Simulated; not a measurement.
# SnSe: a trial structure relaxed

Aim: relax SnSe from this start, litharge type (P4/nmm, No. 129), and see where it ends.

Program: an electronic-structure code. Level of theory: DFT r2SCAN, scalar-relativistic, plane waves, PAW. These are calculated values, not measurements.

**1. The structure to begin with**

It takes space group P4/nmm (No. 129, tetragonal). Conventional cell: a = 4.506 Å, b = 4.506 Å, c = 5.693 Å, α = 90.00°, β = 90.00°, γ = 90.00°. Sn (site symmetry 4mm) is surrounded by 4 Se at 2.62 Å. Around Se (site symmetry -4m2) lie 4 Sn at 2.62 Å.

Coordinates:

```
Sn Se
1.0
     4.50578    0.00000    0.00000
     0.00000    4.50578    0.00000
     0.00000    0.00000    5.69345
Sn Se
2 2
Direct
  0.00000 0.50000 0.23510
  0.50000 0.00000 0.76490
  0.00000 0.00000 0.00000
  0.50000 0.50000 0.00000
```

This is candidate A: litharge type (P4/nmm, No. 129).

**2. Quick check of gap, pressure and forces (candidate A)**

Contents of input.yaml:

```yaml
crystal:
  lattice:
    - [4.505780876, 0.0, 0.0]
    - [0.0, 4.505780876, 0.0]
    - [0.0, 0.0, 5.6934459438]
  atoms:
    - { symbol: Sn, position: [0.0, 0.5, 0.2351] }
    - { symbol: Sn, position: [0.5, 0.0, 0.7649] }
    - { symbol: Se, position: [0.0, 0.0, 0.0] }
    - { symbol: Se, position: [0.5, 0.5, 0.0] }
basis:
  ecutwfc: 500
kpoints:
  mp_grid: { grid: [4, 4, 4] }
hamiltonian:
  xc: r2scan
scf:
  occupations: { method: gaussian, width: 0.1 }
  lower_state_search: "off"
output:
  forces: true
  stress: true
  eigenvalues: true
```

Started as:

```console
$ dft run input.yaml --threads 1 --pin off --max-ram 3072MiB --backend cpu --events-out ev --progress --plain --runs-dir out
```

The program printed, cut to the lines that bear on the results:

```text
[...]
SCF converged after 6 iterations
Free energy (F): -23033.180763 eV
[...]
E sigma→0 (E₀):  -23033.177743 eV
Entropy (-TS):   -0.006041 eV (-1.510 meV/atom)
Fermi energy:    8.281013 eV
[...]
--- Forces (eV/Å), atoms counted from 1 ---
  atom   1  Sn     0.00000000     0.00000000     2.39778627
  atom   2  Sn     0.00000000     0.00000000    -2.39778627
  atom   3  Se     0.00000000     0.00000000     0.00000000
  atom   4  Se     0.00000000     0.00000000     0.00000000
[...]
--- Stress (GPa, compression-positive) ---
       18.870380       0.000000       0.000000
        0.000000      18.870380       0.000000
        0.000000       0.000000       7.213384
  P = ⅓ Tr σ = 14.9847 GPa (149.847 kbar)
--- Band table (eV; the first three rows and the last of 18) ---
[...]
```

Wall time 12 s (1 thread of Arm Neoverse V2, shared host); peak memory 0.64 GiB.

From the probe: pressure 15.0 GPa, largest force 2.40 eV/Å, gap on this mesh none (metal). With stress or forces this large, a rough relaxation on a coarse mesh goes ahead of the careful one.

**3. Coarse relaxation (candidate A)**

Edit input.yaml of step 2 so:

```diff
@@ -23 +23,6 @@
   eigenvalues: true
+relax:
+  adjacent_minimum: "off"
+  f_tol: 0.04
+  max_steps: 70
+  cell: { stress_tol: 0.4 }
```

Started as:

```console
$ dft run input.yaml --threads 1 --pin off --max-ram 3072MiB --backend cpu --events-out ev --progress --plain --runs-dir out
```

The program printed:

```text
Warning: RAYON_NUM_THREADS=1 ignored (pool sized by the plan → 1); use --threads N
Engine: dft, aarch64-unknown-linux-gnu
Pseudopotentials: kind: paw
Pseudopotential: Sn, paw, valence charge 14, recommended cutoff 500 eV (meta_gga), Sn.paw
Pseudopotential: Se, paw, valence charge 16, recommended cutoff 500 eV (meta_gga), Se.paw
Functional definition: r2SCAN
  parameter k0 = 0.174
  parameter k1 = 0.065
  parameter a1 = 4.9479
  exchange = r2scan_x(k0 = k0, k1 = k1, a1 = a1)
  correlation = r2scan_c
Crystal: 4 atoms, lattice volume = 115.589 Å³
Basis set: ecut = 500 eV, 2897 PW (Γ), exchange–correlation on 144×144×180 points (64 copies of the dense FFT grid, shifted against one another)
Bands: 36, of which v1, the nominal top of the filled ones, is band 30 counted from 1 (29 counted from 0)
Symmetry: 16 space group operations
Space group: P4/nmm (ITA 129), of the structure as read, at distance tolerance 4.9e-5 Å
k-points: 18 of 64
Non-local potential: Sn, projectors of the file, l = 0: 2, l = 1: 2, l = 2: 2, l = 3: 2
Non-local potential: Se, projectors of the file, l = 0: 2, l = 1: 2, l = 2: 3, l = 3: 1
PAW form: soft (Blöchl's): semilocal exchange-correlation on the pseudo side does not see the compensation charge
PAW frozen core: Sn, regenerated for the run's functional (the file was generated under x = pbe(κ = 0.804, μ = 0.2195149727645171), c = pbe(β = 0.06672455060314922))
PAW frozen core: Se, regenerated for the run's functional (the file was generated under x = pbe(κ = 0.804, μ = 0.2195149727645171), c = pbe(β = 0.06672455060314922))
PAW one-centre angular grid: Sn, 590 points (default); XC on 249 of its mesh's 2787 points in the sphere
PAW one-centre angular grid: Se, 590 points (default); XC on 160 Gauss nodes
Initial density: superposition of atomic densities (neutral atoms: chi_scale 0, normalization atom), corrected by the library's trained network
Initial wavefunctions: pseudopotential atomic-orbital guess
Functional: x = r2scan, c = r2scan; τ floored in thin density (d = 2e-4 eV/Å³)
SCF iter   1: F=-23033.164042 eV  HF=-23033.110830 eV  |F-HF|=5.32e-2  |Δ(HF+E_count)|=         —  Δρ=6.01e-3  dr2=4.53e-2  dr2_τ=2.32e-2  ethr=1.77e-3  ⟨swp⟩=6.6  Hψ=2684  notcnv=0
preconditioner: auto → LDOS  [insulator: Δε(μ)=0.148 eV  Ē_g=17.868 eV  σ=0.100 eV  W_gap=0.70  n_scr=28 (ndim 8)  ℏωp=21.8 eV  f_vac=0.163  D(μ)=1.05/eV (n_scr^D=2)  ε∞_Penn≈2.5  β→1.0]
SCF iter   2: F=-23033.173613 eV  HF=-23033.186938 eV  |F-HF|=1.33e-2  |Δ(HF+E_count)|=   7.61e-2  Δρ=2.88e-3  dr2=7.96e-3  dr2_τ=6.83e-4  ethr=7.55e-5  ⟨swp⟩=2.0  Hψ=1479  notcnv=0  defer=33
SCF iter   3: F=-23033.180142 eV  HF=-23033.181015 eV  |F-HF|=8.73e-4  |Δ(HF+E_count)|=   5.92e-3  Δρ=8.18e-4  dr2=9.94e-4  dr2_τ=2.90e-5  ethr=1.33e-5  ⟨swp⟩=2.0  Hψ=1273  notcnv=0  defer=33
SCF iter   4: F=-23033.180735 eV  HF=-23033.180787 eV  |F-HF|=5.23e-5  |Δ(HF+E_count)|=   2.27e-4  Δρ=2.41e-4  dr2=5.51e-5  dr2_τ=1.51e-6  ethr=1.66e-6  ⟨swp⟩=2.0  Hψ=1229  notcnv=0  defer=33
SCF iter   5: F=-23033.180763 eV  HF=-23033.180762 eV  |F-HF|=4.95e-7  |Δ(HF+E_count)|=   2.48e-5  Δρ=3.55e-5  dr2=1.08e-6  dr2_τ=7.50e-8  ethr=9.19e-8  ⟨swp⟩=2.0  Hψ=970  notcnv=0  defer=33
SCF iter   6: F=-23033.180763 eV  HF=-23033.180763 eV  |F-HF|=3.27e-8  |Δ(HF+E_count)|=   1.02e-6  Δρ=7.23e-6  dr2=3.98e-8  dr2_τ=3.86e-9  ethr=1.67e-10  ⟨swp⟩=10.2  Hψ=3173  notcnv=0
SCF 1 converged in 6 iterations: F = -23033.180763 eV  dr2 = 3.98e-8
relax step   1: F+E_penalty+E_count = -23033.18076346 eV  Δ(F+E_penalty+E_count) = +0.000e0 eV  max|allowed force component| = 2.398e0 eV/Å  Δτ_max = 0.0000 Å  P = +14.985 GPa  Ω = 115.589 Å³  (6 SCF iters, dr2 threshold 1.00e-7 eV, accepted)
Crystal: 4 atoms, lattice volume = 128.281 Å³
Basis set: ecut = 500 eV, 3261 PW (Γ), exchange–correlation on 144×144×180 points (64 copies of the dense FFT grid, shifted against one another)
Initial density: handed on by an earlier stage of this run
Initial wavefunctions: those handed on with the density
iter 1 solved again at ethr=4.23e-4 eV; its pass at ethr=3.10e-3 eV (dr2=2.54e-1 eV) is discarded
SCF iter   1: F=-23034.094122 eV  HF=-23033.762443 eV  |F-HF|=3.32e-1  |Δ(HF+E_count)|=         —  Δρ=1.07e-2  dr2=2.53e-1  dr2_τ=6.51e-1  ethr=4.23e-4  ⟨swp⟩=1.0  Hψ=3864  notcnv=0
preconditioner: auto → Resta (q_TF=auto, 2.404 Å⁻¹)  ε∞=2.5  [insulator: Δε(μ)=0.293 eV  Ē_g=17.101 eV  σ=0.100 eV  W_gap=0.87  n_scr=28 (ndim 8)  ℏωp=20.7 eV  f_vac=0.160  D(μ)=0.73/eV (n_scr^D=0)  ε∞_Penn≈2.5]
SCF iter   2: F=-23034.275431 eV  HF=-23034.288137 eV  |F-HF|=1.27e-2  |Δ(HF+E_count)|=   5.26e-1  Δρ=6.93e-3  dr2=5.83e-2  dr2_τ=3.27e-3  ethr=4.21e-4  ⟨swp⟩=3.0  Hψ=1088  notcnv=0
preconditioner: auto → LDOS  [insulator: Δε(μ)=0.425 eV  Ē_g=17.141 eV  σ=0.100 eV  W_gap=0.62  n_scr=28 (ndim 8)  ℏωp=20.7 eV  f_vac=0.158  D(μ)=1.37/eV (n_scr^D=6)  ε∞_Penn≈2.5  β→1.0]
SCF iter   3: F=-23034.288248 eV  HF=-23034.287211 eV  |F-HF|=1.04e-3  |Δ(HF+E_count)|=   9.25e-4  Δρ=2.10e-3  dr2=4.23e-3  dr2_τ=1.56e-4  ethr=9.71e-5  ⟨swp⟩=2.0  Hψ=1078  notcnv=0  defer=1
SCF iter   4: F=-23034.287444 eV  HF=-23034.289909 eV  |F-HF|=2.47e-3  |Δ(HF+E_count)|=   2.70e-3  Δρ=8.13e-4  dr2=1.81e-3  dr2_τ=5.19e-5  ethr=7.05e-6  ⟨swp⟩=2.0  Hψ=1232  notcnv=0  defer=1
SCF iter   5: F=-23034.289057 eV  HF=-23034.289071 eV  |F-HF|=1.33e-5  |Δ(HF+E_count)|=   8.38e-4  Δρ=2.62e-4  dr2=1.07e-4  dr2_τ=3.29e-6  ethr=3.02e-6  ⟨swp⟩=2.0  Hψ=1232  notcnv=0  defer=3
SCF iter   6: F=-23034.289088 eV  HF=-23034.289093 eV  |F-HF|=5.31e-6  |Δ(HF+E_count)|=   2.21e-5  Δρ=1.09e-4  dr2=2.29e-5  dr2_τ=6.84e-7  ethr=1.78e-7  ⟨swp⟩=2.0  Hψ=980  notcnv=0  defer=3
SCF iter   7: F=-23034.289098 eV  HF=-23034.289098 eV  |F-HF|=6.24e-8  |Δ(HF+E_count)|=   5.48e-6  Δρ=1.01e-5  dr2=1.39e-7  dr2_τ=7.11e-9  ethr=6.67e-10  ⟨swp⟩=9.2  Hψ=3578  notcnv=0
SCF 2 converged in 7 iterations: F = -23034.289098 eV  dr2 = 1.39e-7
relax step   2: F+E_penalty+E_count = -23034.28909836 eV  Δ(F+E_penalty+E_count) = -1.108e0 eV  max|allowed force component| = 2.147e-1 eV/Å  Δτ_max = 0.1566 Å  P = +2.271 GPa  Ω = 128.281 Å³  energy of the carried Pulay correction = -4.892e-4 eV  (7 SCF iters, dr2 threshold 4.00e-7 eV, accepted)
Crystal: 4 atoms, lattice volume = 137.242 Å³
Basis set: ecut = 500 eV, 3505 PW (Γ), exchange–correlation on 144×144×180 points (64 copies of the dense FFT grid, shifted against one another)
iter 1 solved again at ethr=3.61e-4 eV; its pass at ethr=3.10e-3 eV (dr2=2.16e-1 eV) is discarded
SCF iter   1: F=-23034.330679 eV  HF=-23033.935919 eV  |F-HF|=3.95e-1  |Δ(HF+E_count)|=         —  Δρ=9.57e-3  dr2=2.15e-1  dr2_τ=4.05e-1  ethr=3.61e-4  ⟨swp⟩=1.0  Hψ=3990  notcnv=0
preconditioner: auto → Resta (q_TF=auto, 2.377 Å⁻¹)  ε∞=2.4  [insulator: Δε(μ)=0.424 eV  Ē_g=17.171 eV  σ=0.100 eV  W_gap=1.00  n_scr=28 (ndim 8)  ℏωp=20.0 eV  f_vac=0.203  D(μ)=0.01/eV (n_scr^D=0)  ε∞_Penn≈2.4]
SCF iter   2: F=-23034.504549 eV  HF=-23034.517730 eV  |F-HF|=1.32e-2  |Δ(HF+E_count)|=   5.82e-1  Δρ=3.82e-3  dr2=2.95e-2  dr2_τ=2.02e-3  ethr=3.58e-4  ⟨swp⟩=3.0  Hψ=1295  notcnv=0
SCF iter   3: F=-23034.515839 eV  HF=-23034.514328 eV  |F-HF|=1.51e-3  |Δ(HF+E_count)|=   3.40e-3  Δρ=2.51e-3  dr2=7.42e-3  dr2_τ=1.25e-4  ethr=4.91e-5  ⟨swp⟩=1.9  Hψ=1153  notcnv=0
SCF iter   4: F=-23034.516725 eV  HF=-23034.517712 eV  |F-HF|=9.87e-4  |Δ(HF+E_count)|=   3.38e-3  Δρ=6.02e-4  dr2=1.35e-3  dr2_τ=2.15e-5  ethr=1.24e-5  ⟨swp⟩=2.1  Hψ=1006  notcnv=0  defer=2
SCF iter   5: F=-23034.517227 eV  HF=-23034.517472 eV  |F-HF|=2.45e-4  |Δ(HF+E_count)|=   2.40e-4  Δρ=3.00e-4  dr2=3.48e-4  dr2_τ=1.83e-6  ethr=2.25e-6  ⟨swp⟩=2.5  Hψ=1115  notcnv=0  defer=2
SCF iter   6: F=-23034.517401 eV  HF=-23034.517409 eV  |F-HF|=8.20e-6  |Δ(HF+E_count)|=   6.28e-5  Δρ=5.50e-5  dr2=7.04e-6  dr2_τ=2.27e-7  ethr=5.80e-7  ⟨swp⟩=2.7  Hψ=1064  notcnv=0  defer=2
SCF iter   7: F=-23034.517407 eV  HF=-23034.517406 eV  |F-HF|=2.42e-7  |Δ(HF+E_count)|=   2.56e-6  Δρ=1.75e-5  dr2=5.07e-7  dr2_τ=1.08e-8  ethr=1.17e-8  ⟨swp⟩=2.0  Hψ=1161  notcnv=0  defer=2
SCF iter   8: F=-23034.517407 eV  HF=-23034.517407 eV  |F-HF|=5.91e-8  |Δ(HF+E_count)|=   3.97e-7  Δρ=5.90e-6  dr2=5.50e-8  dr2_τ=1.52e-9  ethr=6.67e-10  ⟨swp⟩=9.3  Hψ=3241  notcnv=0
SCF 3 converged in 8 iterations: F = -23034.517407 eV  dr2 = 5.50e-8
relax step   3: F+E_penalty+E_count = -23034.51740692 eV  Δ(F+E_penalty+E_count) = -2.283e-1 eV  max|allowed force component| = 1.763e-1 eV/Å  Δτ_max = 0.1300 Å  P = +0.888 GPa  Ω = 137.242 Å³  energy of the carried Pulay correction = -8.052e-4 eV  (8 SCF iters, dr2 threshold 4.00e-7 eV, accepted)
[... 11 lines left out ...]
relax step   4: F+E_penalty+E_count = -23034.58830570 eV  Δ(F+E_penalty+E_count) = -7.090e-2 eV  max|allowed force component| = 9.952e-2 eV/Å  Δτ_max = 0.0354 Å  P = -0.018 GPa  Ω = 134.720 Å³  energy of the carried Pulay correction = -7.185e-4 eV  (6 SCF iters, dr2 threshold 4.00e-7 eV, accepted)
[... 12 lines left out ...]
relax step   5: F+E_penalty+E_count = -23034.64115238 eV  Δ(F+E_penalty+E_count) = -5.285e-2 eV  max|allowed force component| = 7.661e-2 eV/Å  Δτ_max = 0.0559 Å  P = -0.272 GPa  Ω = 129.508 Å³  energy of the carried Pulay correction = -5.338e-4 eV  (7 SCF iters, dr2 threshold 4.00e-7 eV, accepted)
[... 11 lines left out ...]
relax step   6: F+E_penalty+E_count = -23034.68669030 eV  Δ(F+E_penalty+E_count) = -4.554e-2 eV  max|allowed force component| = 7.046e-2 eV/Å  Δτ_max = 0.0711 Å  P = -0.143 GPa  Ω = 123.091 Å³  energy of the carried Pulay correction = -2.954e-4 eV  (6 SCF iters, dr2 threshold 4.00e-7 eV, accepted)
[... 11 lines left out ...]
relax step   7: F+E_penalty+E_count = -23034.70577688 eV  Δ(F+E_penalty+E_count) = -1.909e-2 eV  max|allowed force component| = 7.414e-2 eV/Å  Δτ_max = 0.0737 Å  P = +0.358 GPa  Ω = 116.659 Å³  energy of the carried Pulay correction = -4.333e-5 eV  (6 SCF iters, dr2 threshold 4.00e-7 eV, accepted)
[... 10 lines left out ...]
relax step   8: F+E_penalty+E_count = -23034.70719953 eV  Δ(F+E_penalty+E_count) = -1.423e-3 eV  max|allowed force component| = 6.528e-3 eV/Å  Δτ_max = 0.0135 Å  P = +0.000 GPa  Ω = 117.198 Å³  energy of the carried Pulay correction = -6.498e-5 eV  (5 SCF iters, dr2 threshold 3.44e-7 eV, accepted)
Basis set: ecut = 500 eV, 3021 PW (Γ), exchange–correlation on 160×160×144 points (64 copies of the dense FFT grid, shifted against one another)
Initial wavefunctions: pseudopotential atomic-orbital guess (no wavefunctions were taken with the density)
iter 1 solved again at ethr=2.95e-7 eV; its pass at ethr=3.10e-3 eV (dr2=1.77e-4 eV) is discarded
SCF iter   1: F=-23034.709149 eV  HF=-23034.704733 eV  |F-HF|=4.42e-3  |Δ(HF+E_count)|=         —  Δρ=7.73e-4  dr2=1.67e-5  dr2_τ=1.28e-5  ethr=2.95e-7  ⟨swp⟩=3.4  Hψ=4296  notcnv=0
preconditioner: auto → Resta (q_TF=auto, 2.440 Å⁻¹)  ε∞=4.0  [insulator: Δε(μ)=0.792 eV  Ē_g=8.872 eV  σ=0.100 eV  W_gap=1.00  n_scr=26 (ndim 8)  ℏωp=15.3 eV  f_vac=0.000  D(μ)=0.00/eV (n_scr^D=0)  ε∞_Penn≈4.0]
SCF iter   2: F=-23034.709167 eV  HF=-23034.708062 eV  |F-HF|=1.11e-3  |Δ(HF+E_count)|=   3.33e-3  Δρ=3.90e-4  dr2=4.24e-6  dr2_τ=5.33e-5  ethr=2.79e-8  ⟨swp⟩=3.0  Hψ=1169  notcnv=0
SCF iter   3: F=-23034.709172 eV  HF=-23034.709166 eV  |F-HF|=5.87e-6  |Δ(HF+E_count)|=   1.10e-3  Δρ=2.93e-5  dr2=1.01e-7  dr2_τ=2.69e-7  ethr=7.07e-9  ⟨swp⟩=2.0  Hψ=828  notcnv=0
SCF iter   4: F=-23034.709172 eV  HF=-23034.709172 eV  |F-HF|=7.10e-9  |Δ(HF+E_count)|=   5.91e-6  Δρ=3.98e-6  dr2=1.84e-8  dr2_τ=5.26e-10  ethr=1.69e-10  ⟨swp⟩=2.5  Hψ=1160  notcnv=0
SCF iter   5: F=-23034.709172 eV  HF=-23034.709172 eV  |F-HF|=1.96e-9  |Δ(HF+E_count)|=   1.11e-8  Δρ=1.13e-6  dr2=2.34e-9  dr2_τ=1.32e-10  ethr=4.27e-12  ⟨swp⟩=3.2  Hψ=2644  notcnv=0
SCF iter   6: F=-23034.709172 eV  HF=-23034.709172 eV  |F-HF|=2.98e-10  |Δ(HF+E_count)|=  1.02e-10  Δρ=4.78e-7  dr2=3.32e-10  dr2_τ=1.36e-11  ethr=3.90e-12  ⟨swp⟩=4.1  Hψ=2101  notcnv=0
SCF 9 converged in 6 iterations: F = -23034.709172 eV  dr2 = 3.32e-10
relax step   9: F+E_penalty+E_count = -23034.70917177 eV  Δ(F+E_penalty+E_count) = -1.972e-3 eV  max|allowed force component| = 6.284e-3 eV/Å  Δτ_max = 0.0000 Å  P = +0.013 GPa  Ω = 117.198 Å³  stress off target by 1.49e-2 GPa  SCF on the basis re-selected at this cell (its energy is not comparable with the rows above)  (6 SCF iters)
basis re-selected at this cell: Δ(F+E_penalty+E_count) = -1.972e-3 eV, ΔP = +0.013 GPa vs the last step (what re-selecting the basis moved, of the pressure what is left beyond the Pulay correction that the steps carried, after the strain that the cell walked since its last selection, with what the two solves' SCF thresholds leave and, on support functions, any second-order correction that the steps lacked; it is no measure of the basis error at this ecutwfc). The dense FFT grid was sized anew with the basis: this SCF ran on 40×40×36 points, the steps before it on 36×36×45, so part of this shift can come from that change (see relax.cell in the input reference). This SCF's stress stands 1.49e-2 GPa from its target on what of the cell is left free (relax.cell.stress_tol is 4.00e-1 GPa) and its largest allowed force component is 6.28e-3 eV/Å (relax.f_tol is 4.00e-2 eV/Å): within both
SCF converged after 6 iterations
Free energy (F): -23034.709172 eV
Harris-Foulkes:  -23034.709172 eV  (|F-HF|=2.98e-10)
Internal energy: -23034.709172 eV  (E = F + TS)
E sigma→0 (E₀):  -23034.709172 eV
Fermi energy:    7.870898 eV
--- Per-component energies (eV) ---
  E_band       = -1051.974160
  E_kinetic    = 607.336469
  E_local      = -7182.161699  (includes V_loc(G=0)·N_el)
  E_nonlocal   = -1257.478007
  E_hartree    = 3740.772167
  E_xc         = -947.072856
  E_vxc        = -420.896770  (∫ρ·V_xc dr)
  E_paw        = -12162.285588  (= ΣΔE_a)
  E_vpaw       = -303.824035  (= ΣTr[D̂ρ^β])
  E_aug_tail   = -0.000415  (compensation charges beyond the density's cutoff)
  E_vtau       = 23.505472  (kinetic-family band-sum trace: ∫τ·v_τ [+ j·A + Jᵃ·Aᵃ] dr)
  E_ewald      = -5831.760341
  E_core_change = -2.058901  (= ΣΔE_core)
  E_smearing   = -0.000000  (= −TS)
  E_closure    = 0.000000  (closes the sum)
  Σ components = -23034.709172   (vs F -23034.709172, Δ=0.00e0)
--- Forces (eV/Å), atoms counted from 1 ---
  atom   1  Sn     0.00000000     0.00000000     0.00628386
  atom   2  Sn     0.00000000     0.00000000    -0.00628386
  atom   3  Se    -0.00000000     0.00000000     0.00000000
  atom   4  Se    -0.00000000     0.00000000     0.00000000
  max |Σ_I F_I| component: 1.39e-17 eV/Å
--- Stress (GPa, compression-positive) ---
        0.014927       0.000000       0.000000
        0.000000       0.014927       0.000000
        0.000000       0.000000       0.010329
  P = ⅓ Tr σ = 0.0134 GPa (0.134 kbar)
--- Band table (eV; the first three rows and the last of 18) ---
  k-point 0: bands = ["-40.4021", "-40.4014", "-40.3990", "-40.3969", "-40.3781", "-40.3781", "-40.3778", "-40.3778", "-40.3695", "-40.3687", "-14.4830", "-14.4640", "-14.4640", "-14.4572", "-14.4554", "-14.4518", "-14.4483", "-14.4483", "-14.4480", "-14.4357", "-6.5046", "-4.6558", "1.2275", "2.5118", "2.8199", "2.8199", "5.7915", "5.7915", "6.1871", "6.5307", "8.9861", "10.5351", "12.0416", "12.0416", "12.0425", "12.0425"]
  k-point 1: bands = ["-40.4021", "-40.4014", "-40.3990", "-40.3969", "-40.3781", "-40.3781", "-40.3778", "-40.3778", "-40.3695", "-40.3687", "-14.4789", "-14.4628", "-14.4628", "-14.4551", "-14.4547", "-14.4517", "-14.4517", "-14.4513", "-14.4459", "-14.4381", "-6.3977", "-4.6234", "0.4536", "3.0319", "3.0319", "3.0720", "5.8246", "5.8246", "6.0352", "6.4890", "8.6041", "9.8241", "9.8933", "9.8933", "13.3000", "13.3000"]
  k-point 2: bands = ["-40.4021", "-40.4014", "-40.3990", "-40.3969", "-40.3781", "-40.3781", "-40.3778", "-40.3778", "-40.3694", "-40.3687", "-14.4730", "-14.4603", "-14.4591", "-14.4591", "-14.4577", "-14.4577", "-14.4509", "-14.4465", "-14.4445", "-14.4417", "-6.2818", "-4.5903", "-0.1154", "3.2860", "3.2860", "3.5897", "5.6208", "5.8148", "5.8148", "6.3844", "8.6284", "9.0043", "9.0043", "9.0158", "13.0513", "13.0513"]
  k-point 17: bands = ["-40.4017", "-40.4017", "-40.3980", "-40.3980", "-40.3781", "-40.3781", "-40.3778", "-40.3778", "-40.3690", "-40.3690", "-14.4679", "-14.4679", "-14.4560", "-14.4560", "-14.4554", "-14.4554", "-14.4478", "-14.4478", "-14.4427", "-14.4427", "-5.2859", "-5.2859", "-0.0096", "-0.0096", "3.7087", "3.7087", "4.5833", "4.5833", "7.2051", "7.2051", "11.4980", "11.4980", "12.0705", "12.0705", "12.5577", "12.5577"]
--- Relaxed structure (8 steps of the walk, 8 accepted, 1 SCFs on fresh bases) ---
  F+E_penalty+E_count = -23034.70917177 eV   max|allowed force component| = 6.284e-3 eV/Å   (the final SCF, on the basis selected at the relaxed cell)
  cell:  # Å, volume = 117.1980 Å³
    - [5.1023470325632605, -5.7896921039251915e-34, 0.0]
    - [-5.7896921039251915e-34, 5.1023470325632605, 0.0]
    - [0.0, 0.0, 4.501737374724813]
  atoms:
    - { symbol: Sn, position: [2.385539962933385e-35, 0.5, 0.28359474902430476] }
    - { symbol: Sn, position: [0.5, -9.339712453304377e-36, 0.7164052509756954] }
    - { symbol: Se, position: [-1.9889935124020264e-35, -1.3252999794074361e-36, -5.074071037289426e-35] }
    - { symbol: Se, position: [0.5, 0.5, 8.456785062149042e-35] }
```

Wall time 2.1 min (1 thread of Arm Neoverse V2, shared host); peak memory 0.66 GiB.

The steps of the relaxation:

```csv
step,energy from step 1 (eV/cell),largest force component (eV/Å),pressure (GPa),volume (Å³)
1,0.0000,2.3978,14.98,115.59
2,-1.1083,0.2147,2.27,128.28
3,-1.3366,0.1763,0.89,137.24
4,-1.4075,0.0995,-0.02,134.72
5,-1.4604,0.0766,-0.27,129.51
6,-1.5059,0.0705,-0.14,123.09
7,-1.5250,0.0741,0.36,116.66
8,-1.5264,0.0065,0.00,117.20
9,-1.5284,0.0063,0.01,117.20
```

Step 1 is the start. Step 9 repeats the geometry before it on a plane-wave basis chosen anew for that cell, so its energy need not be comparable with the rows above.

|  | before | after | change |
| --- | --- | --- | --- |
| a (Å) | 4.506 | 5.102 | +13.2 % |
| b (Å) | 4.506 | 5.102 | +13.2 % |
| c (Å) | 5.693 | 4.502 | -20.9 % |
| volume (Å³/atom) | 28.90 | 29.30 | +1.4 % |
| shortest distance (Å) | 2.621 | 2.853 | +8.9 % |
| space group (0.01 Å) | P4/nmm | P4/nmm | same |

The run keeps the 16 symmetry operations of the start, so it could not have lowered the symmetry.

[end of part 1 of 3]
